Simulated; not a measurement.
# BiRh: structure and electronic properties

The task, for BiRh: find the equilibrium cell and see whether it has a gap, which orbitals make up the states near it and how charge is shared.

Method: DFT PBEsol, scalar-relativistic, plane waves, PAW.

**What was measured.**

From “The Binary Bi-Rh Phase Diagram: Stable and Metastable Phases”, 2017, pmc:6956871, for a powder of BiRh at 300 K: lattice constant a 4.087 ± 0.006 Å; lattice constant c 5.669 ± 0.008 Å.

The runs below are set against these values where they give the same quantity.

### Step 1. Starting point

The structure is hexagonal, space group P6_3/mmc (No. 194). Conventional cell: a = 4.094 Å, b = 4.094 Å, c = 5.663 Å, α = 90.00°, β = 90.00°, γ = 120.00°. Bi (site symmetry -6m2) is surrounded by 6 Rh at 2.76 Å. Rh (site symmetry -3m) is surrounded by 6 Bi at 2.76 Å and 2 Rh at 2.83 Å.

As a file:

```
Bi Rh
1.0
     4.09400    0.00000    0.00000
    -2.04700    3.54551    0.00000
     0.00000    0.00000    5.66300
Bi Rh
2 2
Direct
  0.33333 0.66667 0.25000
  0.66667 0.33333 0.75000
  0.00000 0.00000 0.00000
  0.00000 0.00000 0.50000
```

The structure comes from the Crystallography Open Database.

### Step 2. A first look at the start

Contents of input.yaml:

```yaml
crystal:
  lattice:
    - [4.094, 0.0, 0.0]
    - [-2.047, 3.5455080031, 0.0]
    - [0.0, 0.0, 5.663]
  atoms:
    - { symbol: Bi, position: [0.3333333333, 0.6666666667, 0.25] }
    - { symbol: Bi, position: [0.6666666667, 0.3333333333, 0.75] }
    - { symbol: Rh, position: [0.0, 0.0, 0.0] }
    - { symbol: Rh, position: [0.0, 0.0, 0.5] }
basis:
  ecutwfc: 420
kpoints:
  mp_grid: { grid: [6, 6, 4] }
hamiltonian:
  xc: pbesol
scf:
  occupations: { method: gaussian, width: 0.1 }
output:
  forces: true
  stress: true
  eigenvalues: true
```

Command:

```sh
dft run input.yaml --threads 2 --pin off --max-ram 5120MiB --backend cpu --events-out ev --progress --plain --runs-dir out
```

The program printed (excerpt; [...] marks lines left out):

```text
[...]
SCF converged after 7 iterations
Free energy (F): -37162.150503 eV
[...]
E sigma→0 (E₀):  -37162.145237 eV
Entropy (-TS):   -0.010531 eV (-2.633 meV/atom)
Fermi energy:    16.312266 eV
[...]
--- Forces (eV/Å), atoms counted from 1 ---
  atom   1  Bi     0.00000000     0.00000000     0.00000000
  atom   2  Bi    -0.00000000    -0.00000000    -0.00000000
  atom   3  Rh     0.00000000    -0.00000000    -0.00000000
  atom   4  Rh     0.00000000    -0.00000000     0.00000000
[...]
--- Stress (GPa, compression-positive) ---
        0.718080       0.000000       0.000000
       -0.000000       0.718080      -0.000000
        0.000000      -0.000000      -0.421588
  P = ⅓ Tr σ = 0.3382 GPa (3.382 kbar)
--- Band table (eV; the first three rows and the last of 21) ---
[...]
```

It took 4.4 s on 2 threads of Intel Xeon at 2.50GHz (Skylake/Cascade Lake), shared host; peak memory 0.41 GiB.

Read-out: pressure 0.3 GPa, largest force 0.00 eV/Å, gap on this mesh none (metal). The gap decides the next run's mesh: 12×12×8 points.

### Step 3. The relaxation

Changes to input.yaml since step 2:

```diff
@@ -13,3 +13,3 @@
 kpoints:
-  mp_grid: { grid: [6, 6, 4] }
+  mp_grid: { grid: [12, 12, 8] }
 hamiltonian:
@@ -22 +22,6 @@
   eigenvalues: true
+relax:
+  adjacent_minimum: "off"
+  f_tol: 0.005
+  max_steps: 80
+  cell: { stress_tol: 0.05 }
```

Command:

```sh
dft run input.yaml --threads 2 --pin off --max-ram 5120MiB --backend cpu --events-out ev --progress --plain --runs-dir out
```

The program printed (excerpt; [...] marks lines left out):

```text
Warning: RAYON_NUM_THREADS=2 ignored (pool sized by the plan → 2); use --threads N
[...]
Pseudopotentials: kind: paw
Pseudopotential: Bi, paw, valence charge 15, recommended cutoff 420 eV (normal), Bi.paw
Pseudopotential: Rh, paw, valence charge 17, recommended cutoff 420 eV (normal), Rh.paw
Functional definition: PBEsol
[...]
Crystal: 4 atoms, lattice volume = 82.200 Å³
Basis set: ecut = 420 eV, 1603 PW (Γ), exchange–correlation on 60×60×80 points (8 copies of the dense FFT grid, shifted against one another)
Bands: 39, of which v1, the nominal top of the filled ones, is band 32 counted from 1 (31 counted from 0)
Symmetry: 24 space group operations
Space group: P63/mmc (ITA 194), of the structure as read, at distance tolerance 4.3e-5 Å
k-points: 95 of 1152
[...]
--- Stress (GPa, compression-positive) ---
       -0.005474       0.000000       0.000000
        0.000000      -0.005474      -0.000000
        0.000000      -0.000000      -0.018992
  P = ⅓ Tr σ = -0.0100 GPa (-0.100 kbar)
--- Band table (eV; the first three rows and the last of 95) ---
[...]
--- Relaxed structure (4 steps of the walk, 4 accepted, 1 SCFs on fresh bases) ---
  F+E_penalty+E_count = -37162.16265002 eV   max|allowed force component| = 1.735e-16 eV/Å   (the final SCF, on the basis selected at the relaxed cell)
  cell:  # Å, volume = 82.4886 Å³
    - [4.110936687243699, 2.41788757719001e-32, -1.2089437885950048e-33]
    - [-2.0554683436218495, 3.5601756045024864, 1.442052720434045e-33]
    - [-1.8394903620634954e-33, 1.0033583793073613e-33, 5.636142203197373]
  atoms:
    - { symbol: Bi, position: [0.3333333333333333, 0.6666666666666667, 0.25] }
    - { symbol: Bi, position: [0.6666666666666666, 0.33333333333333326, 0.75] }
    - { symbol: Rh, position: [-5.447121348671205e-36, 2.4755336833180593e-35, 1.9484325692598515e-36] }
    - { symbol: Rh, position: [-2.192401675779253e-35, 1.287277515325389e-35, 0.5] }
```

Wall time 79 s (2 threads of Intel Xeon at 2.50GHz (Skylake/Cascade Lake), shared host); peak memory 0.56 GiB.

Step by step:

```
step  energy from step 1 (eV/cell)  largest force component (eV/Å)  pressure (GPa)  volume (Å³)
   1                        0.0000                          0.0000            0.41        82.20
   2                       -0.0001                          0.0000           -0.65        82.92
   3                       -0.0018                          0.0000            0.03        82.46
   4                       -0.0018                          0.0000           -0.01        82.49
   5                       -0.0019                          0.0000           -0.01        82.49
```

Step 1 is the start. Step 5 repeats the geometry before it on a plane-wave basis chosen anew for that cell, so its energy need not be comparable with the rows above.

|  | before | after | change |
| --- | --- | --- | --- |
| a (Å) | 4.094 | 4.111 | +0.4 % |
| b (Å) | 4.094 | 4.111 | +0.4 % |
| c (Å) | 5.663 | 5.636 | -0.5 % |
| volume (Å³/atom) | 20.55 | 20.62 | +0.4 % |
| shortest distance (Å) | 2.755 | 2.760 | +0.2 % |
| space group (0.01 Å) | P6_3/mmc | P6_3/mmc | same |

Forces and stress were held to the start's 24 operations: a distortion of lower symmetry was not tested.

### Step 4. Electronic structure at the relaxed geometry

Contents of input.yaml:

```yaml
crystal:
  lattice:
    - [4.1109366872, 0.0, 0.0]
    - [-2.0554683436, 3.5601756045, 0.0]
    - [0.0, 0.0, 5.6361422032]
  atoms:
    - { symbol: Bi, position: [0.3333333333, 0.6666666667, 0.25] }
    - { symbol: Bi, position: [0.6666666667, 0.3333333333, 0.75] }
    - { symbol: Rh, position: [0.0, 0.0, 0.0] }
    - { symbol: Rh, position: [0.0, 0.0, 0.5] }
basis:
  ecutwfc: 420
kpoints:
  mp_grid: { grid: [12, 12, 8] }
  band_path:
    path:
      - [[0.0, 0.0, 0.0], [0.5, 0.0, 0.0], [0.33333333, 0.33333333, 0.0], [0.0, 0.0, 0.0], [0.0, 0.0, 0.5], [0.5, 0.0, 0.5], [0.33333333, 0.33333333, 0.5], [0.0, 0.0, 0.5]]
      - [[0.5, 0.0, 0.5], [0.5, 0.0, 0.0]]
      - [[0.33333333, 0.33333333, 0.5], [0.33333333, 0.33333333, 0.0]]
    npoints: 14
hamiltonian:
  xc: pbesol
scf:
  occupations: { method: gaussian, width: 0.1 }
  n_extra_bands: 10
output:
  forces: true
  stress: true
  eigenvalues: true
  populations: true
  dos: { projected: true, de: 0.02, nscf_kmesh: { grid: [18, 18, 12] } }
  bader: true
  write_density: true
  write_potential: true
  elf: true
  volumetric_format: npy
```

Command:

```sh
dft run input.yaml --threads 2 --pin off --max-ram 5120MiB --backend cpu --events-out ev --progress --plain --runs-dir out
```

The program printed:

```text
Warning: RAYON_NUM_THREADS=2 ignored (pool sized by the plan → 2); use --threads N
scf.n_extra_bands = 10 over 32 filled bands (N_el = 64.0): the run solves 42 bands
Engine: dft, x86_64-unknown-linux-gnu
[... 4 set-up lines as earlier in the session ...]
  exchange = pbesol_x
  correlation = pbesol_c
Crystal: 4 atoms, lattice volume = 82.489 Å³
Basis set: ecut = 420 eV, 1627 PW (Γ), exchange–correlation on 60×60×80 points (8 copies of the dense FFT grid, shifted against one another)
Bands: 42, of which v1, the nominal top of the filled ones, is band 32 counted from 1 (31 counted from 0)
[... 1 set-up line as earlier in the session ...]
Space group: P63/mmc (ITA 194), of the structure as read, at distance tolerance 4.4e-5 Å
k-points: 95 of 1152
Non-local potential: Bi, projectors of the file, l = 0: 2, l = 1: 2, l = 2: 2, l = 3: 2
Non-local potential: Rh, projectors of the file, l = 0: 3, l = 1: 2, l = 2: 2, l = 3: 1
PAW form: soft (Blöchl's): semilocal exchange-correlation on the pseudo side does not see the compensation charge
PAW frozen core: Bi, regenerated for the run's functional, and the local potential with it (the file was generated under x = pbe(κ = 0.804, μ = 0.2195149727645171), c = pbe(β = 0.06672455060314922))
PAW frozen core: Rh, regenerated for the run's functional, and the local potential with it (the file was generated under x = pbe(κ = 0.804, μ = 0.2195149727645171), c = pbe(β = 0.06672455060314922))
PAW one-centre angular grid: Bi, 590 points (default); XC on 64 Gauss nodes
PAW one-centre angular grid: Rh, 590 points (default); XC on 64 Gauss nodes
Initial density: superposition of atomic densities (neutral atoms: chi_scale 0, normalization atom), corrected by the library's trained network
Initial wavefunctions: pseudopotential atomic-orbital guess
Functional: x = pbesol(κ = 0.804, μ = 0.12345679012345678), c = pbesol(β = 0.046)
SCF iter   1: F=—  HF=-37162.170678 eV  |F-HF|=—  |Δ(HF+E_count)|=         —  Δρ=6.94e-3  dr2=4.70e-2  ethr=1.77e-3  ⟨swp⟩=6.1  Hψ=16030  notcnv=0  defer=137
preconditioner: auto → Kerker (q_TF=auto, 2.615 Å⁻¹)  [metal: Δε(μ)=0.013 eV  Ē_g=17.292 eV  σ=0.100 eV  W_gap=0.07  n_scr=22 (ndim 8)  ℏωp=28.3 eV  f_vac=0.006  D(μ)=2.30/eV (n_scr^D=22)]
SCF iter   2: F=—  HF=-37162.164609 eV  |F-HF|=—  |Δ(HF+E_count)|=   6.07e-3  Δρ=3.21e-3  dr2=1.15e-2  ethr=7.35e-5  ⟨swp⟩=1.1  Hψ=4762  notcnv=0  defer=170
SCF iter   3: F=—  HF=-37162.162707 eV  |F-HF|=—  |Δ(HF+E_count)|=   1.90e-3  Δρ=5.35e-4  dr2=2.71e-4  ethr=1.80e-5  ⟨swp⟩=2.0  Hψ=4335  notcnv=0  defer=170
SCF iter   4: F=—  HF=-37162.162672 eV  |F-HF|=—  |Δ(HF+E_count)|=   3.48e-5  Δρ=1.62e-4  dr2=4.62e-5  ethr=4.24e-7  ⟨swp⟩=2.5  Hψ=6311  notcnv=0  defer=170
SCF iter   5: F=—  HF=-37162.162650 eV  |F-HF|=—  |Δ(HF+E_count)|=   2.22e-5  Δρ=5.37e-5  dr2=2.40e-6  ethr=7.22e-8  ⟨swp⟩=2.0  Hψ=4336  notcnv=0  defer=170
SCF iter   6: F=—  HF=-37162.162650 eV  |F-HF|=—  |Δ(HF+E_count)|=   2.92e-7  Δρ=1.30e-5  dr2=1.71e-7  ethr=3.75e-9  ⟨swp⟩=2.3  Hψ=5064  notcnv=0  defer=170
SCF iter   7: F=-37162.162650 eV  HF=-37162.162650 eV  |F-HF|=1.63e-8  |Δ(HF+E_count)|=   5.21e-8  Δρ=4.95e-6  dr2=2.77e-8  ethr=1.56e-10  ⟨swp⟩=14.2  Hψ=29203  notcnv=0
SCF 1 converged in 7 iterations: F = -37162.162650 eV  dr2 = 2.77e-8
NSCF: frozen V_eff on 129 k-points
NSCF: frozen V_eff on 259 k-points
SCF converged after 7 iterations
Free energy (F): -37162.162650 eV
Harris-Foulkes:  -37162.162650 eV  (|F-HF|=1.63e-8)
Internal energy: -37162.151230 eV  (E = F + TS)
E sigma→0 (E₀):  -37162.156940 eV
Entropy (-TS):   -0.011420 eV (-2.855 meV/atom)
Fermi energy:    16.171157 eV
--- Per-component energies (eV) ---
  E_band       = -393.160287
  E_kinetic    = 1762.636801
  E_local      = -6774.139737  (includes V_loc(G=0)·N_el)
  E_nonlocal   = 1846.189917
  E_hartree    = 2373.315160
  E_xc         = -741.191333
  E_vxc        = -844.096990  (∫ρ·V_xc dr)
  E_paw        = -28075.583158  (= ΣΔE_a)
  E_vpaw       = -1130.373205  (= ΣTr[D̂ρ^β])
  E_aug_tail   = 0.000733  (compensation charges beyond the density's cutoff)
  E_ewald      = -7554.111518
  E_core_change = 0.731904  (= ΣΔE_core)
  E_smearing   = -0.011420  (= −TS)
  E_closure    = -0.000000  (closes the sum)
  Σ components = -37162.162650   (vs F -37162.162650, Δ=0.00e0)
--- Forces (eV/Å), atoms counted from 1 ---
  atom   1  Bi     0.00000000    -0.00000000     0.00000000
  atom   2  Bi     0.00000000     0.00000000     0.00000000
  atom   3  Rh    -0.00000000    -0.00000000    -0.00000000
  atom   4  Rh     0.00000000     0.00000000     0.00000000
  max |Σ_I F_I| component: 5.55e-17 eV/Å
--- Stress (GPa, compression-positive) ---
       -0.005463      -0.000000       0.000000
        0.000000      -0.005463       0.000000
        0.000000       0.000000      -0.019222
  P = ⅓ Tr σ = -0.0100 GPa (-0.100 kbar)
--- Band table (eV; the first three rows and the last of 95) ---
  k-point 0: bands = ["-61.7791", "-61.7575", "-29.9331", "-29.7334", "-29.7334", "-29.7072", "-29.7072", "-29.6777", "-6.6701", "-6.6701", "-6.6116", "-6.6025", "-6.6025", "-6.5988", "-6.5833", "-6.5833", "-6.5636", "-6.5636", "3.0125", "5.9376", "10.3751", "11.7489", "11.7489", "12.3617", "13.4458", "13.4458", "14.1647", "14.1647", "15.2084", "15.2084", "17.4656", "17.4656", "17.5849", "19.4723", "19.5119", "20.6728", "20.6728", "21.2108", "22.9213", "22.9213", "24.8577", "25.3388"]
  k-point 1: bands = ["-61.7783", "-61.7584", "-29.9235", "-29.7324", "-29.7324", "-29.7082", "-29.7082", "-29.6875", "-6.6669", "-6.6669", "-6.6109", "-6.6035", "-6.6035", "-6.5992", "-6.5833", "-6.5833", "-6.5659", "-6.5659", "3.0831", "5.7245", "10.6718", "11.8143", "11.8143", "12.4448", "13.4923", "13.4923", "14.0315", "14.0315", "15.0564", "15.0564", "17.2676", "17.7162", "17.7162", "18.7749", "19.7504", "20.6092", "20.6092", "21.8596", "22.9700", "22.9700", "24.7497", "25.1248"]
  k-point 2: bands = ["-61.7760", "-61.7607", "-29.8961", "-29.7295", "-29.7295", "-29.7156", "-29.7110", "-29.7110", "-6.6577", "-6.6577", "-6.6092", "-6.6074", "-6.6074", "-6.6002", "-6.5830", "-6.5830", "-6.5716", "-6.5716", "3.2926", "5.2234", "11.4012", "12.0075", "12.0075", "12.6673", "13.6280", "13.6280", "13.6723", "13.6723", "14.7502", "14.7502", "16.6265", "17.5863", "18.2860", "18.2860", "20.3437", "20.4106", "20.4106", "22.7258", "23.1125", "23.1125", "24.2706", "24.5061"]
  k-point 94: bands = ["-61.7682", "-61.7682", "-29.8058", "-29.8058", "-29.7239", "-29.7239", "-29.7225", "-29.7225", "-6.6444", "-6.6444", "-6.6224", "-6.6224", "-6.5779", "-6.5779", "-6.5726", "-6.5726", "-6.5611", "-6.5611", "5.1432", "5.1432", "11.2215", "11.2215", "12.1806", "12.1806", "12.9650", "12.9650", "14.1429", "14.1429", "14.1844", "14.1844", "15.1983", "15.1983", "15.5863", "15.5863", "21.1018", "21.1018", "22.8943", "22.8943", "24.2753", "24.2753", "25.9155", "25.9155"]
--- Löwdin populations: 4 sites ---
  site symbol       q [e]
     0     Bi     14.8316
     1     Bi     14.8316
     2     Rh     17.0365
     3     Rh     17.0365
  spilling = 0.004123 (of n_electrons = 64.000000)
--- Bader charges: 4 sites ---
  site symbol  charge [e]  shift [e]
     0     Bi      0.5023     0.0001
     1     Bi      0.5022     0.0001
     2     Rh     -0.5022     0.0001
     3     Rh     -0.5022     0.0001
  estimated error of the sums over rays = 5.6e-4 e
```

Run time: 85 s. Hardware: 2 threads of Intel Xeon at 2.50GHz (Skylake/Cascade Lake), shared host; peak memory 0.76 GiB.

By site:

```csv
atom,Löwdin electrons,Bader charge (e),Bader volume (Å³)
Bi1,14.83,+0.50,22.4
Bi2,14.83,+0.50,22.4
Rh3,17.04,-0.50,18.8
Rh4,17.04,-0.50,18.8
```

The Löwdin counts miss 0.26 of the 64 electrons, which the atomic orbitals do not span, so they are no charges.

From bands.tsv, the levels nearest the Fermi level at the path's corners, in eV from the Fermi level:

| point | band 29 | band 30 | band 31 | band 32 | band 33 | band 34 | band 35 | band 36 |
| --- | --- | --- | --- | --- | --- | --- | --- | --- |
| Γ | -0.96 | -0.96 | 1.29 | 1.29 | 1.41 | 3.30 | 3.34 | 4.50 |
| M | -1.86 | -1.63 | -1.14 | -0.99 | -0.90 | 0.04 | 2.90 | 5.17 |
| K | -1.32 | -1.02 | -1.02 | -0.97 | 0.53 | 0.53 | 1.25 | 1.25 |
| Γ | -0.96 | -0.96 | 1.29 | 1.29 | 1.41 | 3.30 | 3.34 | 4.50 |
| A | -2.06 | -2.06 | -0.28 | -0.28 | 3.39 | 3.39 | 3.39 | 3.39 |
| L | -1.74 | -1.74 | -1.51 | -1.51 | 1.49 | 1.49 | 2.55 | 2.55 |
| H | -1.99 | -1.99 | -0.97 | -0.97 | -0.58 | -0.58 | 4.93 | 4.93 |
| A | -2.06 | -2.06 | -0.28 | -0.28 | 3.39 | 3.39 | 3.39 | 3.39 |
| L | -1.74 | -1.74 | -1.51 | -1.51 | 1.49 | 1.49 | 2.55 | 2.55 |
| M | -1.86 | -1.63 | -1.14 | -0.99 | -0.90 | 0.04 | 2.90 | 5.17 |
| H | -1.99 | -1.99 | -0.97 | -0.97 | -0.58 | -0.58 | 4.93 | 4.93 |
| K | -1.32 | -1.02 | -1.02 | -0.97 | 0.53 | 0.53 | 1.25 | 1.25 |

Counts of states by energy window (eV from the Fermi level), total and by projection:

```
from  to  total  Bi 6p  Rh 5s  Rh 4d
  -5  -4   3.01   1.32   0.12   1.49
  -4  -3   4.91   1.35   0.10   3.37
  -3  -2   4.90   1.16   0.06   3.54
  -2  -1   6.74   0.38   0.12   6.10
  -1   0   2.58   0.61   0.07   1.75
   0   1   2.22   0.84   0.07   1.09
   1   2   1.68   0.87   0.04   0.59
   2   3   1.75   1.02   0.09   0.44
   3   4   1.67   1.03   0.11   0.33
   4   5   0.99   0.52   0.15   0.15
   5   6   2.00   0.37   0.61   0.09
```

A further 42 or so states lie below the table's range.

Density in a lattice plane of the grid's cell (edges 4.11 and 5.64 Å, at 0.000 of the third edge), which holds Rh.

Ten even steps from ' ' (0.13 e/Å³) to '@' (15.18 e/Å³):
```
##**==..                      ..==**
----..                          ..--
..                                  
                                    
                                    
                                    
                                    
----..                          ..--
##**==..                      ..==**
@@%%++::                      ::++%%
##**==..                      ..==**
----..                          ..--
                                    
                                    
                                    
                                    
..                                  
----..                          ..--
##**==..                      ..==**
@@%%++::                      ::++%%
```
Columns run along the first of these edges and rows up along the second, over one cell in 18 and 20 even steps from the bottom left corner. Atoms in the plane (fractional): Rh at (0.00, 0.00), Rh at (0.00, 0.50).

ELF in the same plane.

Ten even steps from ' ' (0.20) to '@' (0.78):
```
@@@@%%++::                  ::++%%@@
%%##++--..  ..............  ..--++##
--::..    ..::::::::::::::..    ..::
        ..::::::::::::::::::..      
..........::::::::::::::::::........
        ..::::::::::::::::::..      
--::..    ..::::::::::::::..    ..::
%%##++--..  ..............  ..--++##
@@@@%%++::                  ::++%%@@
@@@@%%**::                  ::**%%@@
@@@@%%++::                  ::++%%@@
%%##++--..  ..............  ..--++##
--::..    ..::::::::::::::..    ..::
        ..::::::::::::::::::..      
..........::::::::::::::::::........
        ..::::::::::::::::::..      
--::..    ..::::::::::::::..    ..::
%%##++--..  ..............  ..--++##
@@@@%%++::                  ::++%%@@
@@@@%%**::                  ::**%%@@
```
Columns run along the first of these edges and rows up along the second, over one cell in 18 and 20 even steps from the bottom left corner. Atoms in the plane (fractional): Rh at (0.00, 0.00), Rh at (0.00, 0.50).

Both are smooth fields of the valence electrons: close to the nuclei they are not physical.

### Step 5. Outcome

| quantity | value |
| --- | --- |
| relaxed cell | a = 4.111 Å, b = 4.111 Å, c = 5.636 Å, α = 90.00°, β = 90.00°, γ = 120.00° |
| space group (0.01 Å) | P6_3/mmc (No. 194) |
| volume | 20.62 Å³/atom |
| formation energy (elements from runs with the same settings, not shown) | -0.17 eV/atom |
| gap | none (metal) |
| states at the Fermi level | 2.60 per eV per cell |
| Bader charges | Bi +0.50, Rh -0.50 e |

The volume hardly moved (+0.4 %). A measured lattice constant a of BiRh is 4.087 Å (300 K; powder; “The Binary Bi-Rh Phase Diagram: Stable and Metastable Phases”, 2017, pmc:6956871); the calculated 4.111 Å misses it by +0.6 %. Against the measured lattice constant c of BiRh, 5.669 Å (300 K; powder; “The Binary Bi-Rh Phase Diagram: Stable and Metastable Phases”, 2017, pmc:6956871), the calculated 5.636 Å is off by -0.6 %. That is the cell relaxed with PBEsol, without thermal expansion or zero-point motion. There is no gap at this level. Of the projected weight within 0.25 eV of the Fermi level, the largest part is Rh 4d (56 %) and Bi 6p (34 %). Bader charges reach 0.5 e, so charge transfer in this metal is moderate. These runs have no spin-orbit coupling; with Bi it would split and shift bands.
